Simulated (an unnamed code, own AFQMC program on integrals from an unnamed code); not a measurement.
**VH2ClO2 (singlet): quantum Monte Carlo beside coupled cluster as a fragment species, def2-SVP**

Aim: compute VH2ClO2 (singlet) with auxiliary-field quantum Monte Carlo on the same integrals as coupled cluster, and set the energies side by side.

Program: unnamed code, Gaussian basis, and an in-house AFQMC program on its integrals; all values are calculated. Level of theory: def2-SVP, frozen cores. These are calculated values, not measurements.

The runs, in order: CCSD(T) on RHF; PBE (unrestricted); CCSDT(Q) on RHF; CCSD(T) on RHF; r2SCAN (unrestricted); CCSD(T) on RHF; PBE (unrestricted); PBE0 (unrestricted); r2SCAN (unrestricted); PBE0 (unrestricted); B3LYP (unrestricted); B3LYP (unrestricted); wB97M-V (unrestricted); B2PLYP (unrestricted); wB97M-V (unrestricted); B2PLYP (unrestricted); Phaseless AFQMC, CISD trial on RHF; UHF; CCSD(T) on UHF; CCSDT(Q) on UHF; Phaseless AFQMC, CISD trial on UHF.

3 further runs of the same task are left out: 3 that didn't finish.

### Step 1. The geometry

The geometry is a PBE0/def2-SVP stationary point (not a proven minimum).

6 atoms, charge 0, spin multiplicity 1.

Atoms are counted from 1 here; the program's logs count them from 0.

Bond lengths: V1–O2 1.709 Å, V1–O3 1.718 Å, V1–Cl4 2.165 Å, O2–H5 0.961 Å, O3–H6 0.960 Å. Angles: O2–V1–O3 121.9°, O2–V1–Cl4 118.9°, O3–V1–Cl4 119.2°, V1–O2–H5 157.0°, V1–O3–H6 148.2°.

Coordinates:

```xyz
6

V     0.3785   -0.3467   -0.4693
O     1.8273   -0.3916    0.4366
O    -0.9796   -1.3158   -0.0582
Cl    0.2589    0.9640   -2.1879
H     2.7314   -0.1661    0.6713
H    -1.3673   -1.9722    0.5258
```

### Step 2. CCSD(T) on RHF

in.yaml

```yaml
crystal:
  periodic: [false, false, false]
  atoms:
    - {symbol: V, position_ang: [0.378514, -0.346690, -0.469306]}
    - {symbol: O, position_ang: [1.827324, -0.391608, 0.436602]}
    - {symbol: O, position_ang: [-0.979598, -1.315849, -0.058243]}
    - {symbol: Cl, position_ang: [0.258931, 0.964031, -2.187931]}
    - {symbol: H, position_ang: [2.731421, -0.166069, 0.671345]}
    - {symbol: H, position_ang: [-1.367292, -1.972214, 0.525834]}
basis:
  gaussian: {orbitals: def2-SVP}
magnetization: {spin_polarized: false}
correlation: {method: ccsd_t, electrons: outside_noble_gas, hamiltonian_folder: ham}
```

Command:

```console
> dft run in.yaml --threads 1 --pin off --events-out ev --progress --plain --max-ram 16896MiB --backend cuda --devices 0, --max-vram 18GiB
```

What it wrote, shortened:

```text
Functional definition: HF
  name "HF"
  cite "Fock, Z. Phys. 61, 126 (1930) doi:10.1007/BF01340294"
  parent pbe
[...]
874 factors; integrals over basis functions are off by at most 7.4e-4 eV
[...]
mean field -42258.33456627 eV, -1552.9651515823 hartree, gradient 1.8e-6 eV, S^2 0.000000; 6 other end points of the search recorded, 0 dependent functions left out; unrestricted orbitals would lower it
[...]
determinant -42258.33456627 eV, -1552.9651515823 hartree, with singles and doubles -42276.16755257 eV, -1553.6205017412 hartree
determinant -42257.76133745 eV, -1552.9440858119 hartree, with singles and doubles -42275.21344411 eV, -1553.5854389022 hartree
determinant -42256.62408992 eV, -1552.9022927362 hartree, with singles and doubles -42274.04973530 eV, -1553.5426733924 hartree
16 core orbitals not correlated: weight in the atoms' cores, before any rotation towards them, 0.993 or more for the frozen orbitals, at most 0.004 for the correlated occupied ones
reference -42258.33456627 eV, -1552.9651515823 hartree; 13, 13 occupied and 58, 58 virtual orbitals, 874 factors
second order -17.04861662 eV of doubles, -0.00000000 eV of singles
cycle   1  -17.84389095 eV  change   -1.1e-2 eV  update   5.1e-3
[...]
cycle  14  -17.85713815 eV  change    1.7e-5 eV  update   2.8e-5
perturbative correction -0.71023002 eV, -0.0261004719 hartree
Total energy: -42276.90193443 eV, -1553.6474897770 hartree
```

Wall time 1.9 s (1 × NVIDIA H100 80GB HBM3 with 1 thread of AMD EPYC 7R13 (Zen 3), shared host); peak host memory 2.2 GiB.

From the report: correlation -18.5674 eV; T1 0.034; largest double amplitude 0.05.

This run also writes the integrals to the folder ham.

### Step 3. PBE (unrestricted)

Changes to in.yaml since step 2:

```diff
@@ -11,3 +11,4 @@
   gaussian: {orbitals: def2-SVP}
-magnetization: {spin_polarized: false}
-correlation: {method: ccsd_t, electrons: outside_noble_gas, hamiltonian_folder: ham}
+magnetization: {spin_polarized: true, initial_magnetization: 0}
+hamiltonian: {xc: {name: PBE}}
+output: {orbitals: {seedname: orbitals}}
```

Command:

```console
> dft run in.yaml --threads 1 --pin off --events-out ev --progress --plain --max-ram 5632MiB --backend cpu
```

What it wrote, shortened:

```text
Functional definition: PBE
  name "PBE"
  cite "Perdew, Burke & Ernzerhof, Phys. Rev. Lett. 77, 3865 (1996) doi:10.1103/PhysRevLett.77.3865"
  parent pbe
[...]
979 factors; their error is unknown
[...]
mean field -42314.30661062 eV, -1555.0220862733 hartree, gradient 1.2e-5 eV, S^2 0.849077; 12 other end points of the search recorded, 0 dependent functions left out
reference -42314.30668668 eV, -1555.0220890684 hartree; 29, 29 occupied and 58, 58 virtual orbitals, 979 factors
Total energy: -42314.30668668 eV, -1555.0220890684 hartree
```

It took 20 s on 1 thread of AMD EPYC 7R13 (Zen 3), shared host; peak memory 2.2 GiB.

From the report: ⟨S²⟩ of the determinant 0.849 (pure singlet: 0.00). The determinant is far from a pure spin state, so its energy mixes those of several spin states (harmless only where they are near-degenerate, as at dissociation).

### Step 4. CCSDT(Q) on RHF

Changes to in.yaml since step 3:

```diff
@@ -11,4 +11,3 @@
   gaussian: {orbitals: def2-SVP}
-magnetization: {spin_polarized: true, initial_magnetization: 0}
-hamiltonian: {xc: {name: PBE}}
-output: {orbitals: {seedname: orbitals}}
+magnetization: {spin_polarized: false}
+correlation: {method: ccsdt_q, electrons: outside_noble_gas}
```

Command:

```console
> dft run in.yaml --threads 1 --pin off --events-out ev --progress --plain --max-ram 16896MiB --backend cuda --devices 0, --max-vram 18GiB
```

What it wrote, shortened:

```text
Functional definition: HF
  name "HF"
  cite "Fock, Z. Phys. 61, 126 (1930) doi:10.1007/BF01340294"
  parent pbe
[...]
1609 factors; integrals over basis functions are off by at most 1.3e-7 eV
[...]
mean field -42258.33471099 eV, -1552.9651569007 hartree, gradient 3.0e-6 eV, S^2 0.000000; 6 other end points of the search recorded, 0 dependent functions left out; unrestricted orbitals would lower it
[...]
reference -42258.33471099 eV, -1552.9651569007 hartree; 13, 13 occupied and 58, 58 virtual orbitals, 1609 factors
second order -17.04871294 eV of doubles, -0.00000000 eV of singles
cycle   1  -16.84914568 eV  change    2.0e-1 eV  update   2.0e-1
[...]
cycle  43  -18.63450375 eV  change   -9.9e-7 eV  update   2.6e-6
perturbative correction -0.09439012 eV, -0.0034687729 hartree
Total energy: -42277.06360486 eV, -1553.6534310556 hartree
```

Run time: 31 s. Hardware: 1 × NVIDIA H100 80GB HBM3 with 1 thread of AMD EPYC 7R13 (Zen 3), shared host; peak host memory 2.2 GiB.

From the report: correlation -18.7289 eV; T1 0.039; largest double amplitude 0.06.

### Step 5. CCSD(T) on RHF

Changes to in.yaml since step 4:

```diff
@@ -10,4 +10,4 @@
 basis:
-  gaussian: {orbitals: def2-SVP}
+  gaussian: {orbitals: def2-TZVPP}
 magnetization: {spin_polarized: false}
-correlation: {method: ccsdt_q, electrons: outside_noble_gas}
+correlation: {method: ccsd_t, electrons: outside_noble_gas}
```

Same command.

What it wrote, shortened:

```text
Functional definition: HF
  name "HF"
  cite "Fock, Z. Phys. 61, 126 (1930) doi:10.1007/BF01340294"
  parent pbe
[...]
1271 factors; integrals over basis functions are off by at most 8.6e-4 eV
[...]
mean field -42271.56806949 eV, -1553.4514738559 hartree, gradient 3.2e-6 eV, S^2 0.000000; 6 other end points of the search recorded, 0 dependent functions left out; unrestricted orbitals would lower it
[...]
reference -42271.56806949 eV, -1553.4514738559 hartree; 13, 13 occupied and 167, 167 virtual orbitals, 1271 factors
second order -22.51614300 eV of doubles, -0.00000000 eV of singles
cycle   1  -23.04292916 eV  change    -1.7e0 eV  update   3.7e-2
[...]
cycle  17  -23.14453034 eV  change   -1.6e-5 eV  update   2.0e-5
perturbative correction -1.21457626 eV, -0.0446348544 hartree
Total energy: -42295.92717609 eV, -1554.3466545123 hartree
```

Run time: 8 s. Hardware: 1 × NVIDIA H100 80GB HBM3 with 1 thread of AMD EPYC 7R13 (Zen 3), shared host; peak host memory 2.2 GiB.

From the report: correlation -24.3591 eV; T1 0.033; largest double amplitude 0.04.

### Step 6. r2SCAN (unrestricted)

Changes to in.yaml since step 5:

```diff
@@ -10,4 +10,4 @@
 basis:
-  gaussian: {orbitals: def2-TZVPP}
-magnetization: {spin_polarized: false}
-correlation: {method: ccsd_t, electrons: outside_noble_gas}
+  gaussian: {orbitals: def2-SVP}
+magnetization: {spin_polarized: true, initial_magnetization: 0}
+hamiltonian: {xc: {name: r2SCAN}}
```

Command:

```console
> dft run in.yaml --threads 1 --pin off --events-out ev --progress --plain --max-ram 5632MiB --backend cpu
```

What it wrote, shortened:

```text
Functional definition: r2SCAN
  name "r2SCAN"
  cite "Furness, Kaplan, Ning, Perdew & Sun, J. Phys. Chem. Lett. 11, 8208 (2020) doi:10.1021/acs.jpclett.0c02405"
  cite "Furness, Kaplan, Ning, Perdew & Sun, J. Phys. Chem. Lett. 11, 9248 (2020) doi:10.1021/acs.jpclett.0c03077"
  parent r2scan
[...]
979 factors; their error is unknown
[...]
mean field -42326.42895389 eV, -1555.4675741714 hartree, gradient 9.6e-6 eV, S^2 0.912756; 12 other end points of the search recorded, 0 dependent functions left out
reference -42326.42899045 eV, -1555.4675755149 hartree; 29, 29 occupied and 58, 58 virtual orbitals, 979 factors
Total energy: -42326.42899045 eV, -1555.4675755149 hartree
```

Run time: 43 s. Hardware: 1 thread of AMD EPYC 7R13 (Zen 3), shared host; peak memory 2.2 GiB.

From the report: ⟨S²⟩ of the determinant 0.913 (pure singlet: 0.00). The determinant is far from a pure spin state, so its energy mixes those of several spin states (harmless only where they are near-degenerate, as at dissociation).

### Step 7. CCSD(T) on RHF

Changes to in.yaml since step 6:

```diff
@@ -10,4 +10,4 @@
 basis:
-  gaussian: {orbitals: def2-SVP}
-magnetization: {spin_polarized: true, initial_magnetization: 0}
-hamiltonian: {xc: {name: r2SCAN}}
+  gaussian: {orbitals: "def2-QZVPP.json"}
+magnetization: {spin_polarized: false}
+correlation: {method: ccsd_t, electrons: outside_noble_gas}
```

Command:

```console
> dft run in.yaml --threads 1 --pin off --events-out ev --progress --plain --max-ram 16896MiB --backend cuda --devices 0, --max-vram 18GiB
```

What it wrote, shortened:

```text
Functional definition: HF
  name "HF"
  cite "Fock, Z. Phys. 61, 126 (1930) doi:10.1007/BF01340294"
  parent pbe
[...]
2108 factors; integrals over basis functions are off by at most 8.7e-4 eV
[...]
mean field -42272.59217522 eV, -1553.4891090474 hartree, gradient 2.8e-6 eV, S^2 0.000000; 6 other end points of the search recorded, 0 dependent functions left out; unrestricted orbitals would lower it
[...]
reference -42272.59217522 eV, -1553.4891090474 hartree; 13, 13 occupied and 308, 308 virtual orbitals, 2108 factors
second order -24.36460537 eV of doubles, -0.00000000 eV of singles
cycle   1  -24.66753432 eV  change    -2.2e0 eV  update   3.7e-2
[...]
cycle  17  -24.78566227 eV  change   -2.7e-5 eV  update   1.8e-5
perturbative correction -1.35899503 eV, -0.0499421463 hartree
Total energy: -42298.73683253 eV, -1554.4499074819 hartree
```

Run time: 27 s. Hardware: 1 × NVIDIA H100 80GB HBM3 with 1 thread of AMD EPYC 7R13 (Zen 3), shared host; peak host memory 2.2 GiB.

From the report: correlation -26.1447 eV; T1 0.032; largest double amplitude 0.04.

### Step 8. PBE (unrestricted)

Changes to in.yaml since step 7:

```diff
@@ -10,4 +10,5 @@
 basis:
-  gaussian: {orbitals: "def2-QZVPP.json"}
-magnetization: {spin_polarized: false}
-correlation: {method: ccsd_t, electrons: outside_noble_gas}
+  gaussian: {orbitals: def2-TZVP}
+magnetization: {spin_polarized: true, initial_magnetization: 0}
+hamiltonian: {xc: {name: PBE}}
+output: {orbitals: {seedname: orbitals}}
```

Same command.

What it wrote, shortened:

```text
Functional definition: PBE
  name "PBE"
  cite "Perdew, Burke & Ernzerhof, Phys. Rev. Lett. 77, 3865 (1996) doi:10.1103/PhysRevLett.77.3865"
  parent pbe
[...]
1080 factors; their error is unknown
[...]
mean field -42327.34126679 eV, -1555.5011010522 hartree, gradient 2.2e-6 eV, S^2 0.850232; 12 other end points of the search recorded, 0 dependent functions left out
reference -42327.34131884 eV, -1555.5011029649 hartree; 29, 29 occupied and 127, 127 virtual orbitals, 1080 factors
Total energy: -42327.34131884 eV, -1555.5011029649 hartree
```

It took 11 s on 1 × NVIDIA H100 80GB HBM3 with 1 thread of AMD EPYC 7R13 (Zen 3), shared host; peak host memory 2.2 GiB.

From the report: ⟨S²⟩ of the determinant 0.850 (pure singlet: 0.00). The determinant is far from a pure spin state, so its energy mixes those of several spin states (harmless only where they are near-degenerate, as at dissociation).

### Step 9. PBE0 (unrestricted)

Changes to in.yaml since step 8:

```diff
@@ -10,5 +10,5 @@
 basis:
-  gaussian: {orbitals: def2-TZVP}
+  gaussian: {orbitals: def2-SVP}
 magnetization: {spin_polarized: true, initial_magnetization: 0}
-hamiltonian: {xc: {name: PBE}}
+hamiltonian: {xc: {name: PBE0}}
 output: {orbitals: {seedname: orbitals}}
```

Command:

```console
> dft run in.yaml --threads 1 --pin off --events-out ev --progress --plain --max-ram 5632MiB --backend cpu
```

What it wrote, shortened:

```text
Functional definition: PBE0
  name "PBE0"
  cite "Adamo & Barone, J. Chem. Phys. 110, 6158 (1999) doi:10.1063/1.478522"
  cite "Perdew, Burke & Ernzerhof, Phys. Rev. Lett. 77, 3865 (1996) doi:10.1103/PhysRevLett.77.3865"
  parent pbe
[...]
874 factors; integrals over basis functions are off by at most 7.4e-4 eV
[...]
mean field -42315.34331957 eV, -1555.0601846243 hartree, gradient 5.0e-6 eV, S^2 0.933757; 10 other end points of the search recorded, 0 dependent functions left out
reference -42315.34337749 eV, -1555.0601867527 hartree; 29, 29 occupied and 58, 58 virtual orbitals, 874 factors
Total energy: -42315.34337749 eV, -1555.0601867527 hartree
```

Wall time 25 s (1 thread of AMD EPYC 7R13 (Zen 3), shared host); peak memory 2.2 GiB.

From the report: ⟨S²⟩ of the determinant 0.934 (pure singlet: 0.00). The determinant is far from a pure spin state, so its energy mixes those of several spin states (harmless only where they are near-degenerate, as at dissociation).

### Step 10. r2SCAN (unrestricted)

Changes to in.yaml since step 9:

```diff
@@ -10,5 +10,4 @@
 basis:
-  gaussian: {orbitals: def2-SVP}
+  gaussian: {orbitals: def2-TZVP}
 magnetization: {spin_polarized: true, initial_magnetization: 0}
-hamiltonian: {xc: {name: PBE0}}
-output: {orbitals: {seedname: orbitals}}
+hamiltonian: {xc: {name: r2SCAN}}
```

Command:

```console
> dft run in.yaml --threads 1 --pin off --events-out ev --progress --plain --max-ram 16896MiB --backend cuda --devices 0, --max-vram 18GiB
```

What it wrote, shortened:

```text
Functional definition: r2SCAN
  name "r2SCAN"
  cite "Furness, Kaplan, Ning, Perdew & Sun, J. Phys. Chem. Lett. 11, 8208 (2020) doi:10.1021/acs.jpclett.0c02405"
  cite "Furness, Kaplan, Ning, Perdew & Sun, J. Phys. Chem. Lett. 11, 9248 (2020) doi:10.1021/acs.jpclett.0c03077"
  parent r2scan
[...]
1080 factors; their error is unknown
[...]
mean field -42339.21553223 eV, -1555.9374722585 hartree, gradient 8.6e-6 eV, S^2 0.904212; 12 other end points of the search recorded, 0 dependent functions left out
reference -42339.21555110 eV, -1555.9374729517 hartree; 29, 29 occupied and 127, 127 virtual orbitals, 1080 factors
Total energy: -42339.21555110 eV, -1555.9374729517 hartree
```

Wall time 12 s (1 × NVIDIA H100 80GB HBM3 with 1 thread of AMD EPYC 7R13 (Zen 3), shared host); peak host memory 2.2 GiB.

From the report: ⟨S²⟩ of the determinant 0.904 (pure singlet: 0.00). The determinant is far from a pure spin state, so its energy mixes those of several spin states (harmless only where they are near-degenerate, as at dissociation).

(Continued in part 2 of 3.)
